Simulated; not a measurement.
# CuNiO2 (C2/m): further runs

Runs on CuNiO2. Level: PBEsol. Tasks: single point.

Program: an electronic-structure code. These are calculated values, not measurements. Logs are shortened: lines on timing, memory, paths and dates and some standing lists are left out, and cuts for length are marked.

## 1. Starting point

Symmetry: C2/m, No. 12, monoclinic system. The conventional cell has a = 5.493 Å, b = 2.865 Å, c = 5.697 Å, α = 90.00°, β = 118.58°, γ = 90.00°. Cu (site symmetry 2/m) has 4 O at 1.99 Å as nearest neighbours. Ni (site symmetry 2/m) has 6 O at 2.08 to 2.10 Å as nearest neighbours. O (site symmetry m) has 2 Cu at 1.99 Å and 3 Ni at 2.08 to 2.10 Å as nearest neighbours.

The cell comes from a database or a generator and needn't be the stable form of this composition.

## 2. Single point, PBEsol, collinear spin, random start

input.yaml

```yaml
crystal:
  lattice:
    - [2.746386, -1.432366, 0.0]
    - [2.746386, 1.432366, 0.0]
    - [-2.724884, 0.0, 5.002799]
  atoms:
    - { symbol: Cu, position: [0.0, 0.0, 0.0], spin: -0.58 }
    - { symbol: Ni, position: [0.0, 0.0, 0.5], spin: -0.22 }
    - { symbol: O, position: [0.429076, 0.429076, 0.731299] }
    - { symbol: O, position: [0.570924, 0.570924, 0.268701] }
hamiltonian:
  xc: pbesol
  pseudopotentials: { kind: paw }
magnetization:
  spin_polarized: true
kpoints:
  mp_grid: { grid: [11, 11, 6] }
scf:
  occupations: { method: fermi_dirac, width: 0.05 }
output:
  forces: true
  stress: true
  eigenvalues: true
```

Potentials or basis: built-in PAW.

On the command line:

```console
$ dft run input.yaml --threads 2 --pin off --max-ram 5632MiB --backend cpu --events-out ev --progress --plain --runs-dir out
```

The program printed:

```text
Warning: RAYON_NUM_THREADS=2 ignored (pool sized by the plan → 2); use --threads N
Engine: dft, x86_64-unknown-linux-gnu
Pseudopotentials: kind: paw
Pseudopotential: Cu, paw, valence charge 19, recommended cutoff 420 eV (normal), Cu.paw
Pseudopotential: Ni, paw, valence charge 18, recommended cutoff 420 eV (normal), Ni.paw
Pseudopotential: O, paw, valence charge 6, recommended cutoff 420 eV (normal), O.paw
Functional definition: PBEsol
  exchange = pbesol_x
  correlation = pbesol_c
Crystal: 4 atoms, lattice volume = 39.360 Å³
Basis set: ecut = 420 eV, 773 PW (Γ), exchange–correlation on 48×48×80 points (8 copies of the dense FFT grid, shifted against one another)
Bands: 30, of which v1, the nominal top of the filled ones, is band 25 counted from 1 (24 counted from 0)
Symmetry: 4 space group operations
Space group: C2/m (ITA 12), of the structure as read, at distance tolerance 3.4e-5 Å
Magnetic group: BNS 12.58 (UNI 65), of the structure as read, at distance tolerance 3.4e-5 Å
k-points: 204 of 726
Non-local potential: Cu, projectors of the file, l = 0: 3, l = 1: 2, l = 2: 3, l = 3: 1
Non-local potential: Ni, projectors of the file, l = 0: 3, l = 1: 2, l = 2: 3, l = 3: 1
Non-local potential: O, projectors of the file, l = 0: 2, l = 1: 2, l = 2: 1
PAW form: soft (Blöchl's): semilocal exchange-correlation on the pseudo side does not see the compensation charge
PAW frozen core: Cu, regenerated for the run's functional, and the local potential with it (the file was generated under x = pbe(κ = 0.804, μ = 0.2195149727645171), c = pbe(β = 0.06672455060314922))
PAW frozen core: Ni, regenerated for the run's functional, and the local potential with it (the file was generated under x = pbe(κ = 0.804, μ = 0.2195149727645171), c = pbe(β = 0.06672455060314922))
PAW frozen core: O, regenerated for the run's functional, and the local potential with it (the file was generated under x = pbe(κ = 0.804, μ = 0.2195149727645171), c = pbe(β = 0.06672455060314922))
PAW one-centre angular grid: Cu, 590 points (default); XC on 64 Gauss nodes
PAW one-centre angular grid: Ni, 590 points (default); XC on 64 Gauss nodes
PAW one-centre angular grid: O, 110 points (default); XC on 64 Gauss nodes
Initial density: superposition of atomic densities (chi_scale 0.1, normalization cell, long waves kept (reshape's long-wave potential 0.05 eV rms))
Starting moments: Σ|m| = 0.8 μB on 2 of 4 sites
Initial wavefunctions: pseudopotential atomic-orbital guess
Functional: x = pbesol(κ = 0.804, μ = 0.12345679012345678), c = pbesol(β = 0.046)
SCF iter   1: F=—  HF=-13511.176518 eV  |F-HF|=—  |Δ(HF+E_count)|=         —  Δρ=1.21e-1 (↑9.73e-2 ↓1.21e-1)  dr2=1.47e1  dr2_m=1.21e-1  M=-0.453 μB ∫|m|=0.547 μB  β_m=0.30  ethr=3.10e-3  ⟨swp⟩=5.0  Hψ=41503  notcnv=0
Mixer restart at iter 1: flushing history
preconditioner: auto → Kerker (q_TF=auto, 2.830 Å⁻¹)  [metal: Δε(μ)=0.007 eV  Ē_g=10.616 eV  σ=0.050 eV  W_gap=0.04  n_scr=18 (ndim 8)  ℏωp=34.0 eV  f_vac=0.000  D(μ)=2.77/eV (n_scr^D=30)]
spin=Collinear: Kerker preconditioning applied to the charge; magnetization (m = ρ↑ − ρ↓) channel mixes plain (no charge-response kernel on spin).
SCF iter   2: F=—  HF=-13512.490977 eV  |F-HF|=—  |Δ(HF+E_count)|=    1.31e0  Δρ=6.37e-2 (↑6.30e-2 ↓6.37e-2)  dr2=8.52e-1  dr2_m=1.08e0  M=-0.920 μB ∫|m|=1.156 μB  β_m=0.33  ethr=3.10e-3  ⟨swp⟩=3.0  Hψ=29064  notcnv=0  defer=20
SCF iter   3: F=—  HF=-13512.509108 eV  |F-HF|=—  |Δ(HF+E_count)|=   1.81e-2  Δρ=7.60e-2 (↑4.14e-2 ↓7.60e-2)  dr2=1.75e0  dr2_m=9.41e-1  M=-0.995 μB ∫|m|=1.416 μB  β_m=0.49  ethr=1.74e-3  ⟨swp⟩=2.5  Hψ=19917  notcnv=0  defer=9
SCF iter   4: F=—  HF=-13512.660047 eV  |F-HF|=—  |Δ(HF+E_count)|=   1.51e-1  Δρ=3.51e-2 (↑2.83e-2 ↓3.51e-2)  dr2=4.46e-1  dr2_m=2.56e-1  M=-0.994 μB ∫|m|=1.448 μB  β_m=0.59  ethr=1.74e-3  ⟨swp⟩=2.1  Hψ=17918  notcnv=0  defer=9
SCF iter   5: F=—  HF=-13512.636162 eV  |F-HF|=—  |Δ(HF+E_count)|=   2.39e-2  Δρ=2.09e-2 (↑2.09e-2 ↓1.44e-2)  dr2=1.99e-1  dr2_m=2.80e-2  M=-1.016 μB ∫|m|=1.779 μB  β_m=0.67  ethr=9.11e-4  ⟨swp⟩=2.7  Hψ=22994  notcnv=0  defer=12
SCF iter   6: F=—  HF=-13512.631786 eV  |F-HF|=—  |Δ(HF+E_count)|=   4.38e-3  Δρ=1.32e-2 (↑1.32e-2 ↓3.94e-3)  dr2=2.81e-2  dr2_m=2.31e-2  M=-1.013 μB ∫|m|=1.766 μB  β_m=0.84  ethr=4.07e-4  ⟨swp⟩=2.5  Hψ=20360  notcnv=0  defer=36
SCF iter   7: F=—  HF=-13512.640735 eV  |F-HF|=—  |Δ(HF+E_count)|=   8.95e-3  Δρ=7.42e-3 (↑7.42e-3 ↓3.96e-3)  dr2=2.92e-2  dr2_m=4.34e-3  M=-1.009 μB ∫|m|=1.787 μB  β_m=0.81  ethr=5.74e-5  ⟨swp⟩=2.7  Hψ=20766  notcnv=0  defer=36
SCF iter   8: F=—  HF=-13512.637397 eV  |F-HF|=—  |Δ(HF+E_count)|=   3.34e-3  Δρ=2.19e-3 (↑2.19e-3 ↓1.61e-3)  dr2=6.26e-4  dr2_m=1.20e-3  M=-1.010 μB ∫|m|=1.820 μB  β_m=0.90  ethr=5.74e-5  ⟨swp⟩=2.2  Hψ=14753  notcnv=0  defer=36
SCF iter   9: F=—  HF=-13512.637482 eV  |F-HF|=—  |Δ(HF+E_count)|=   8.46e-5  Δρ=1.24e-3 (↑2.05e-4 ↓1.24e-3)  dr2=4.54e-4  dr2_m=1.16e-4  M=-1.009 μB ∫|m|=1.836 μB  β_m=0.95  ethr=1.28e-6  ⟨swp⟩=2.1  Hψ=17649  notcnv=0  defer=36
SCF iter  10: F=—  HF=-13512.637464 eV  |F-HF|=—  |Δ(HF+E_count)|=   1.80e-5  Δρ=1.64e-4 (↑1.64e-4 ↓8.48e-5)  dr2=7.26e-6  dr2_m=4.32e-6  M=-1.008 μB ∫|m|=1.837 μB  β_m=0.95  ethr=9.26e-7  ⟨swp⟩=1.5  Hψ=13776  notcnv=0  defer=36
SCF iter  11: F=—  HF=-13512.637466 eV  |F-HF|=—  |Δ(HF+E_count)|=   2.30e-6  Δρ=5.85e-5 (↑3.64e-5 ↓5.85e-5)  dr2=2.69e-6  dr2_m=1.31e-7  M=-1.009 μB ∫|m|=1.835 μB  β_m=0.98  ethr=1.48e-8  ⟨swp⟩=2.2  Hψ=18607  notcnv=0  defer=36
SCF iter  12: F=—  HF=-13512.637466 eV  |F-HF|=—  |Δ(HF+E_count)|=   9.96e-8  Δρ=6.28e-5 (↑2.76e-5 ↓6.28e-5)  dr2=2.94e-6  dr2_m=1.40e-7  M=-1.009 μB ∫|m|=1.836 μB  β_m=0.81  ethr=5.49e-9  ⟨swp⟩=2.0  Hψ=19756  notcnv=0  defer=36
SCF iter  13: F=—  HF=-13512.637466 eV  |F-HF|=—  |Δ(HF+E_count)|=   2.57e-7  Δρ=4.56e-5 (↑1.65e-5 ↓4.56e-5)  dr2=1.38e-6  dr2_m=9.53e-8  M=-1.009 μB ∫|m|=1.836 μB  β_m=0.90  ethr=5.49e-9  ⟨swp⟩=1.0  Hψ=12240  notcnv=0  defer=36
SCF iter  14: F=—  HF=-13512.637466 eV  |F-HF|=—  |Δ(HF+E_count)|=   1.15e-7  Δρ=1.61e-5 (↑1.61e-5 ↓1.59e-5)  dr2=3.32e-7  dr2_m=1.92e-9  M=-1.009 μB ∫|m|=1.835 μB  β_m=0.72  ethr=2.81e-9  ⟨swp⟩=1.0  Hψ=12240  notcnv=0  defer=36
SCF iter  15: F=—  HF=-13512.637466 eV  |F-HF|=—  |Δ(HF+E_count)|=   3.12e-8  Δρ=7.75e-6 (↑5.14e-6 ↓7.75e-6)  dr2=5.84e-8  dr2_m=2.26e-9  M=-1.009 μB ∫|m|=1.835 μB  β_m=0.64  ethr=6.77e-10  ⟨swp⟩=2.0  Hψ=14654  notcnv=0  defer=36
SCF iter  16: F=-13512.637466 eV  HF=-13512.637466 eV  |F-HF|=8.57e-9  |Δ(HF+E_count)|=   7.30e-9  Δρ=2.23e-6 (↑1.84e-6 ↓2.23e-6)  dr2=8.56e-9  dr2_m=4.18e-11  M=-1.009 μB ∫|m|=1.835 μB  ethr=1.19e-10  ⟨swp⟩=2.4  Hψ=37273  notcnv=0
SCF 1 converged in 16 iterations: F = -13512.637466 eV  dr2 = 8.56e-9
SCF converged after 16 iterations
Magnetization: -1.0086 μB (23.9957 up, 25.0043 down)
Absolute magnetization: 1.8291 μB (∫|ρ↑−ρ↓|, with the PAW one-centre terms)
Spin contamination: 0.3818 ħ² per cell (⟨S²⟩ above its minimum at these occupations)
Per-site moments (μB) at R_I (Å): [(0.3373620118188778, 0.8225296437830314), (-1.2215832818893073, 0.8573617963932895), (-0.037553181258733054, 0.8225296437830314), (-0.03755318125873307, 0.8225296437830314)]
Free energy (F): -13512.637466 eV
Harris-Foulkes:  -13512.637466 eV  (|F-HF|=8.57e-9)
Internal energy: -13512.631056 eV  (E = F + TS)
E sigma→0 (E₀):  -13512.634261 eV
Entropy (-TS):   -0.006409 eV (-1.602 meV/atom)
Fermi energy:    12.564750 eV
--- Per-component energies (eV) ---
  E_band       = -777.661123
  E_kinetic    = 919.969247
  E_local      = -8901.719041  (includes V_loc(G=0)·N_el)
  E_nonlocal   = 1135.685925
  E_hartree    = 3761.801588
  E_xc         = -313.984410
  E_vxc        = -404.864621  (∫ρ·V_xc dr)
  E_paw        = -3529.722751  (= ΣΔE_a)
  E_vpaw       = -1050.339928  (= ΣTr[D̂ρ^β])
  E_aug_tail   = 0.005582  (compensation charges beyond the density's cutoff)
  E_ewald      = -6585.141264
  E_core_change = 0.474067  (= ΣΔE_core)
  E_smearing   = -0.006409  (= −TS)
  E_closure    = 0.000000  (closes the sum)
  Σ components = -13512.637466   (vs F -13512.637466, Δ=0.00e0)
--- Forces (eV/Å), atoms counted from 1 ---
  atom   1  Cu     0.00000000     0.00000000     0.00000000
  atom   2  Ni     0.00000000     0.00000000     0.00000000
  atom   3  O     -0.26648046     0.00000000    -0.43379224
  atom   4  O      0.26648046     0.00000000     0.43379224
  max |Σ_I F_I| component: 5.55e-17 eV/Å
--- Stress (GPa, compression-positive) ---
      -10.900714       0.000000       0.252717
        0.000000     -10.664897       0.000000
        0.252717       0.000000     -10.895618
  P = ⅓ Tr σ = -10.8204 GPa (-108.204 kbar)
--- Band table (eV; the first three rows and the last of 408) ---
  k-point 0 ↑: bands = ["-99.7175", "-89.6664", "-57.4522", "-57.4497", "-56.8297", "-50.2680", "-50.2141", "-50.2014", "-7.1038", "-5.7763", "4.7518", "7.1793", "7.9943", "9.6754", "9.7809", "9.8264", "9.8788", "10.0580", "10.1226", "10.3665", "10.7468", "11.3649", "11.7084", "11.9194", "13.8571", "14.1501", "14.2625", "18.4659", "21.5728", "26.1243"]
  k-point 1 ↑: bands = ["-99.7175", "-89.6664", "-57.4522", "-57.4497", "-56.8297", "-50.2680", "-50.2141", "-50.2014", "-7.0311", "-5.8793", "5.0059", "7.2584", "8.0507", "9.0822", "9.4196", "9.4681", "9.9779", "10.0622", "10.1285", "10.6316", "11.2352", "11.3360", "11.7184", "11.8949", "13.9218", "14.0176", "14.6071", "18.2361", "21.8828", "26.2764"]
  k-point 2 ↑: bands = ["-99.7175", "-89.6664", "-57.4522", "-57.4497", "-56.8297", "-50.2680", "-50.2141", "-50.2014", "-6.8293", "-6.1405", "5.7152", "7.4705", "7.9348", "8.2332", "8.8115", "9.0690", "9.9960", "10.1384", "10.1663", "10.9715", "11.2674", "11.6293", "11.8015", "12.0495", "13.6628", "13.8658", "15.5545", "17.6206", "22.6543", "26.2835"]
  k-point 203 ↓: bands = ["-99.2691", "-91.2261", "-56.8866", "-56.8844", "-56.6682", "-51.8225", "-51.7401", "-51.7035", "-6.2642", "-5.6664", "5.6026", "6.2508", "6.7794", "7.4536", "7.9029", "7.9532", "10.3123", "10.3297", "10.7563", "10.8479", "11.0855", "11.1572", "11.3631", "11.7120", "11.8509", "12.7646", "17.6103", "19.2773", "20.5742", "23.7434"]
```

Wall time 83 s (2 threads of Intel Xeon at 2.50GHz (Skylake/Cascade Lake), shared host); peak memory 0.65 GiB.

Results:

```yaml
Free_energy: -13512.6375 eV
Pressure: -10.8 GPa
Largest_force: 0.509 eV/Å
Band_gap_on_the_k_mesh: none (metal or under the smearing width)
Net_moment: -1.01 μB per cell
Absolute_moment: 1.83 μB per cell
Site_moments: Cu +0.34; Ni -1.22; O -0.04 μB
```

Forces on the atoms (eV/Å):
```
Cu   0.000  0.000  0.000
Ni   0.000  0.000  0.000
O   -0.266  0.000 -0.434
O    0.266  0.000  0.434
```

Stress tensor (GPa, compression positive):
```
-10.90   0.00   0.25
  0.00 -10.66   0.00
  0.25   0.00 -10.90
```

Levels at points of the mesh, in eV from the Fermi level:
Spin up:
| k point | band 20 | band 21 | band 22 | band 23 | band 24 | band 25 | band 26 | band 27 | band 28 | band 29 |
| --- | --- | --- | --- | --- | --- | --- | --- | --- | --- | --- |
| (0.00, 0.00, 0.00) | -2.20 | -1.82 | -1.20 | -0.86 | -0.65 | 1.29 | 1.59 | 1.70 | 5.90 | 9.01 |
| (0.00, 0.00, -0.50) | -1.39 | -1.39 | -0.92 | -0.82 | -0.09 | 0.79 | 1.26 | 3.83 | 4.37 | 10.69 |
Spin down:
```
            k point  band 22  band 23  band 24  band 25  band 26  band 27  band 28  band 29
 (0.00, 0.00, 0.00)    -1.81    -1.78    -1.21     0.13     1.11     1.54     5.85     8.89
(0.00, 0.00, -0.50)    -1.51    -1.33    -0.57    -0.20     0.41     3.86     4.19    10.65
```

Caveat: the pressure holds a Pulay correction of +0.8 GPa for the finite cutoff; semilocal functionals often make such compounds metallic where correlation or magnetic order opens a gap, which also shifts bond lengths; the PAW data sets come from PBE, with cores solved anew for the run's functional, which leaves a small shift of forces and pressure; the starting moments weren't kept.

## 3. Single point, PBEsol, collinear spin, ferromagnetic start

Changes to input.yaml since step 2:

```diff
@@ -6,4 +6,4 @@
   atoms:
-    - { symbol: Cu, position: [0.0, 0.0, 0.0], spin: -0.58 }
-    - { symbol: Ni, position: [0.0, 0.0, 0.5], spin: -0.22 }
+    - { symbol: Cu, position: [0.0, 0.0, 0.0], spin: 2.1 }
+    - { symbol: Ni, position: [0.0, 0.0, 0.5], spin: 2.5 }
     - { symbol: O, position: [0.429076, 0.429076, 0.731299] }
```

Potentials or basis: built-in PAW.

On the command line:

```console
$ dft run input.yaml --threads 2 --pin off --max-ram 5632MiB --backend cpu --events-out ev --progress --plain --runs-dir out
```

Wall time 98 s (2 threads of Intel Xeon at 2.50GHz (Skylake/Cascade Lake), shared host); peak memory 0.67 GiB.

It converged, with:

| Quantity | Value |
| --- | --- |
| Free energy | -13512.6375 eV |
| Pressure | -10.8 GPa |
| Largest force | 0.509 eV/Å |
| Band gap on the k mesh | none (metal or under the smearing width) |
| Net moment | 1.01 μB per cell |
| Absolute moment | 1.83 μB per cell |
| Site moments | Cu -0.34; Ni +1.22; O +0.04 μB |

Forces in eV/Å, atoms in the order of the input:
```
Cu   0.000  0.000  0.000
Ni   0.000  0.000  0.000
O   -0.266  0.000 -0.434
O    0.266  0.000  0.434
```

Stress tensor (GPa, compression positive):
```
-10.90   0.00   0.25
  0.00 -10.66   0.00
  0.25   0.00 -10.90
```

Levels at points of the mesh, in eV from the Fermi level:
Spin up:
| k point | band 23 | band 24 | band 25 | band 26 | band 27 | band 28 |
| --- | --- | --- | --- | --- | --- | --- |
| (0.00, 0.00, 0.00) | -1.78 | -1.21 | 0.13 | 1.11 | 1.54 | 5.85 |
| (0.00, 0.00, -0.50) | -1.33 | -0.57 | -0.20 | 0.41 | 3.86 | 4.19 |
Spin down:
| k point | band 20 | band 21 | band 22 | band 23 | band 24 | band 25 | band 26 | band 27 | band 28 | band 29 |
| --- | --- | --- | --- | --- | --- | --- | --- | --- | --- | --- |
| (0.00, 0.00, 0.00) | -2.20 | -1.82 | -1.20 | -0.86 | -0.65 | 1.29 | 1.59 | 1.70 | 5.90 | 9.01 |
| (0.00, 0.00, -0.50) | -1.39 | -1.39 | -0.92 | -0.82 | -0.09 | 0.79 | 1.26 | 3.83 | 4.37 | 10.69 |

Caveat: the pressure holds a Pulay correction of +0.8 GPa for the finite cutoff; semilocal functionals often make such compounds metallic where correlation or magnetic order opens a gap, which also shifts bond lengths; the PAW data sets come from PBE, with cores solved anew for the run's functional, which leaves a small shift of forces and pressure; the starting moments weren't kept.

## 4. Single point, PBEsol, non-collinear spin, random start

input.yaml

```yaml
crystal:
  lattice:
    - [2.746386, -1.432366, 0.0]
    - [2.746386, 1.432366, 0.0]
    - [-2.724884, 0.0, 5.002799]
  atoms:
    - { symbol: Cu, position: [0.0, 0.0, 0.0], spin: 0.581, spin_axis: [-0.154, -0.455, 0.326] }
    - { symbol: Ni, position: [0.0, 0.0, 0.5], spin: 0.22, spin_axis: [0.022, -0.219, 0.01] }
    - { symbol: O, position: [0.429076, 0.429076, 0.731299] }
    - { symbol: O, position: [0.570924, 0.570924, 0.268701] }
hamiltonian:
  xc: pbesol
  pseudopotentials: { kind: paw }
magnetization:
  noncollinear: true
  spin_orbit: false
kpoints:
  mp_grid: { grid: [8, 8, 4] }
scf:
  occupations: { method: fermi_dirac, width: 0.05 }
output:
  forces: true
  stress: true
  eigenvalues: true
```

On the command line:

```console
$ dft run input.yaml --threads 2 --pin off --max-ram 5632MiB --backend cpu --events-out ev --progress --plain --runs-dir out
```

Run time: 1.9 min. Hardware: 2 threads of Intel Xeon at 2.50GHz (Skylake/Cascade Lake), shared host; peak memory 0.62 GiB.

The run converged. Its results:

```
Free energy            : -13512.6380 eV
Pressure               : -10.8 GPa
Largest force          : 0.518 eV/Å
Band gap on the k mesh : none (metal or under the smearing width)
Net moment             : 1.02 μB per cell
Absolute moment        : 1.82 μB per cell
```

Forces in eV/Å, atoms in the order of the input:
```
Cu   0.000  0.000  0.000
Ni   0.000  0.000  0.000
O   -0.274  0.000 -0.439
O    0.274  0.000  0.439
```

Stress tensor (GPa, compression positive):
```
-10.93   0.00   0.19
  0.00 -10.62   0.00
  0.19   0.00 -10.83
```

Levels at points of the mesh, in eV from the Fermi level:
```tsv
k point	band 46	band 47	band 48	band 49	band 50	band 51	band 52	band 53
(0.00, 0.00, 0.00)	-1.19	-0.84	-0.63	0.15	1.12	1.30	1.55	1.60
(0.00, 0.00, -0.50)	-0.81	-0.56	-0.18	-0.07	0.43	0.81	1.27	3.85
(0.00, -0.50, 0.00)	-0.79	-0.70	-0.35	0.05	1.07	1.28	1.71	4.92
(0.00, -0.50, -0.50)	-0.80	-0.59	-0.33	-0.29	0.06	0.85	1.24	5.91
(-0.50, -0.50, 0.00)	-0.97	-0.66	-0.64	-0.17	0.99	1.10	1.57	4.53
(-0.50, -0.50, -0.50)	-0.66	-0.65	-0.58	-0.49	0.06	0.82	0.96	4.94
```

Moments on the atoms (μB; x, y, z):
```
Cu  -0.05  0.30  0.01
Ni   0.19 -1.19 -0.05
O    0.01 -0.09  0.00
O    0.01 -0.09  0.00
```

Caveat: the pressure holds a Pulay correction of +0.8 GPa for the finite cutoff; semilocal functionals often make such compounds metallic where correlation or magnetic order opens a gap, which also shifts bond lengths; the PAW data sets come from PBE, with cores solved anew for the run's functional, which leaves a small shift of forces and pressure; the starting moments weren't kept. With open d or f shells a metallic result of PBEsol can be an artefact of self-interaction; +U or a hybrid may open a gap.

## 5. Summary

| spin | k mesh | gap on the mesh (eV) | pressure (GPa) | moment (μB) | largest force (eV/Å) |
| --- | --- | --- | --- | --- | --- |
| collinear, random start | 11 × 11 × 6 | none | -10.8 | 1.01 | 0.51 |
| collinear, ferromagnetic start | 11 × 11 × 6 | none | -10.8 | 1.01 | 0.51 |
| non-collinear, random start | 8 × 8 × 4 | none | -10.8 | 1.02 | 0.52 |

Alike in all rows: task single point; level PBEsol; potentials or basis built-in PAW; cell as given; cutoff (eV) 420; smearing fermi-dirac 0.05 eV.

Every run on the cell as given and a fine mesh finds a metal.

Caveats: semilocal functionals often make such compounds metallic where correlation or magnetic order opens a gap, which also shifts bond lengths; the PAW data sets come from PBE, with cores solved anew for the run's functional, which leaves a small shift of forces and pressure; the starting moments weren't kept.

Total energies depend on the potentials used, so only differences within one code and one set of settings carry meaning.
